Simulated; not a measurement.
The system is BiO2.

```
Bi O
1.0
     0.00000    2.75570    2.75570
     2.75570    0.00000    2.75570
     2.75570    2.75570    0.00000
Bi O
1 2
Direct
  0.00000 0.00000 0.00000
  0.25000 0.25000 0.25000
  0.75000 0.75000 0.75000
```

The cell comes from a database or a generator and needn't be the stable form of this composition.

Base run:

| Property | Result |
| --- | --- |
| Program | unnamed code |
| Functional | LDA |
| Potentials or basis | built-in PAW |
| Cutoff | 420 eV |
| Density cutoff | 1680 eV |
| k mesh | 8 × 8 × 8 |
| Occupations | fermi-dirac, width 0.1 eV |
| Spin | no spin polarisation |

Its results: band gap on the k mesh none (metal or under the smearing width); pressure -8.8 GPa.

Question: The run is repeated on the same cell with these changes: functional from LDA to PBEsol; occupations from fermi-dirac, width 0.1 eV to gaussian, width 0.02 eV. What comes out?

Answer: Band gap on the k mesh none (metal or under the smearing width); pressure -5.0 GPa.

Caveats: spin-orbit coupling is left out, which moves the levels of the heavy elements; an odd number of electrons without spin polarisation forces a metal; a magnetic or distorted state may lie lower; the PAW data sets come from PBE, with cores solved anew for the run's functional, which leaves a small shift of forces and pressure.

Not every run made on this cell is shown here.

Timing: of two timed runs behind this (inputs of 3 atoms), the shorter took 3 s of wall time and the longer 3.3 s, on one thread of Intel Xeon at 2.3 GHz. Of these: PBEsol single point, 3.3 s. Launch command: `dft run input.yaml --threads 1 --pin off --max-ram 3584MiB --backend cpu --events-out ev --progress --plain --runs-dir out`. The hosts were shared, and the program was a development build.
